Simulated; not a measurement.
# ZrPt3: from the listed structure to its properties

The task, for ZrPt3: relax cell and atoms and see whether it has a gap, which orbitals make up the states near it and how charge is shared.

Computed with an electronic-structure code (DFT PBEsol, scalar-relativistic, plane waves, PAW, unless a step's input says otherwise).

## (1) The structure to begin with

Symmetry: P6_3/mmc, No. 194, hexagonal system. The conventional cell has a = 5.693 Å, b = 5.693 Å, c = 9.300 Å, α = 90.00°, β = 90.00°, γ = 120.00°. Zr (site symmetry -3m) is surrounded by 12 Pt at 2.85 to 2.87 Å. Zr (site symmetry -6m2) has 12 Pt at 2.85 Å in its first shell of neighbours. Pt (site symmetry 2/m) has 8 Pt at 2.84 to 2.85 Å and 4 Zr at 2.85 Å in its first shell of neighbours. Around Pt (site symmetry mm2) lie 8 Pt at 2.79 to 2.91 Å and 4 Zr at 2.85 to 2.87 Å.

Structure file:

```cif
data_structure
_symmetry_space_group_name_H-M 'P 1'
_symmetry_Int_Tables_number 1
_cell_length_a 5.6932
_cell_length_b 5.6932
_cell_length_c 9.3000
_cell_angle_alpha 90.000
_cell_angle_beta 90.000
_cell_angle_gamma 120.000
_cell_volume 261.05
loop_
_atom_site_label
_atom_site_type_symbol
_atom_site_fract_x
_atom_site_fract_y
_atom_site_fract_z
_atom_site_occupancy
Zr1 Zr 0.00000 0.00000 0.50000 1
Zr2 Zr 0.00000 0.00000 0.00000 1
Zr3 Zr 0.33333 0.66667 0.25000 1
Zr4 Zr 0.66667 0.33333 0.75000 1
Pt1 Pt 0.50000 0.50000 0.50000 1
Pt2 Pt 0.50000 0.00000 0.50000 1
Pt3 Pt 0.00000 0.50000 0.50000 1
Pt4 Pt 0.50000 0.50000 0.00000 1
Pt5 Pt 0.50000 0.00000 0.00000 1
Pt6 Pt 0.00000 0.50000 0.00000 1
Pt7 Pt 0.82986 0.65972 0.25000 1
Pt8 Pt 0.34028 0.17014 0.25000 1
Pt9 Pt 0.82986 0.17014 0.25000 1
Pt10 Pt 0.17014 0.34028 0.75000 1
Pt11 Pt 0.65972 0.82986 0.75000 1
Pt12 Pt 0.17014 0.82986 0.75000 1
```

The structure comes from the Materials Project (structure only).

(A quick probe on a coarse mesh, which set the mesh and smearing, is not shown.)

## (3) The relaxation

Input file input.yaml:

```yaml
crystal:
  lattice:
    - [5.6932303435, 0.0, 0.0]
    - [-2.8466151717, 4.930482107, 0.0]
    - [0.0, 0.0, 9.299959]
  atoms:
    - { symbol: Zr, position: [0.0, 0.0, 0.5] }
    - { symbol: Zr, position: [0.0, 0.0, 0.0] }
    - { symbol: Zr, position: [0.33333333, 0.66666667, 0.25] }
    - { symbol: Zr, position: [0.66666667, 0.33333333, 0.75] }
    - { symbol: Pt, position: [0.5, 0.5, 0.5] }
    - { symbol: Pt, position: [0.5, 0.0, 0.5] }
    - { symbol: Pt, position: [0.0, 0.5, 0.5] }
    - { symbol: Pt, position: [0.5, 0.5, 0.0] }
    - { symbol: Pt, position: [0.5, 0.0, 0.0] }
    - { symbol: Pt, position: [0.0, 0.5, 0.0] }
    - { symbol: Pt, position: [0.82985889, 0.65971778, 0.25] }
    - { symbol: Pt, position: [0.34028222, 0.17014111, 0.25] }
    - { symbol: Pt, position: [0.82985889, 0.17014111, 0.25] }
    - { symbol: Pt, position: [0.17014111, 0.34028222, 0.75] }
    - { symbol: Pt, position: [0.65971778, 0.82985889, 0.75] }
    - { symbol: Pt, position: [0.17014111, 0.82985889, 0.75] }
basis:
  ecutwfc: 420
kpoints:
  mp_grid: { grid: [9, 9, 4] }
hamiltonian:
  xc: pbesol
scf:
  occupations: { method: gaussian, width: 0.1 }
output:
  forces: true
  stress: true
  eigenvalues: true
relax:
  adjacent_minimum: "off"
  f_tol: 0.005
  max_steps: 80
  cell: { stress_tol: 0.05 }
```

Started as:

```
dft run input.yaml --threads 4 --pin off --max-ram 10240MiB --backend cpu --events-out ev --progress --plain --runs-dir out
```

Further runs follow: bands, states and charges.

What does the calculation give? Wanted: relaxed cell; volume; formation energy; gap; states at the Fermi level.

As calculated:

| quantity | value |
| --- | --- |
| relaxed cell | a = 5.653 Å, b = 5.653 Å, c = 9.235 Å, α = 90.00°, β = 90.00°, γ = 120.00° |
| space group (0.01 Å) | P6_3/mmc (No. 194) |
| volume | 15.97 Å³/atom |
| formation energy (elements from runs with the same settings, not shown) | -1.07 eV/atom |
| gap | none (metal) |
| states at the Fermi level | 1.72 per eV per cell |

**Reading.** The cell shrank by 2.1 % in volume on relaxing. Measured lattice constant a of ZrPt3: 5.624 Å (quoted in “Pt3Zr(0001): A substrate for growing well-ordered ultrathin zirconia films by oxidation”, 2018, arxiv:1804.04405). This calculation gives 5.653 Å (+0.5 %). Against the measured lattice constant c of ZrPt3, 9.213 Å (quoted in “Pt3Zr(0001): A substrate for growing well-ordered ultrathin zirconia films by oxidation”, 2018, arxiv:1804.04405), the calculated 9.235 Å is off by +0.2 %. That is the cell relaxed with PBEsol, without thermal expansion or zero-point motion. There is no gap at this level. Of the projected weight within 0.25 eV of the Fermi level, the largest part is Pt 5d (55 %) and Zr 4d (22 %). The projections leave out shells that the potentials don't hold, such as empty d states. These runs have no spin-orbit coupling; with Pt it would split and shift bands.

**Sources of the measured values.**

“Pt3Zr(0001): A substrate for growing well-ordered ultrathin zirconia films by oxidation”, 2018, arxiv:1804.04405 quotes, for a bulk crystal of ZrPt3: lattice constant a 5.624 Å; lattice constant c 9.213 Å.

Wall time of the runs with 16 atoms in the input: PBEsol single point (2 runs), 5.5 to 87 s each; PBEsol cell relaxation, 82 s. They ran on 4 threads of Intel Xeon Platinum 8488C (Sapphire Rapids). The times give a sense of scale, and aren't a controlled comparison. The hosts were shared, and the program was a development build.
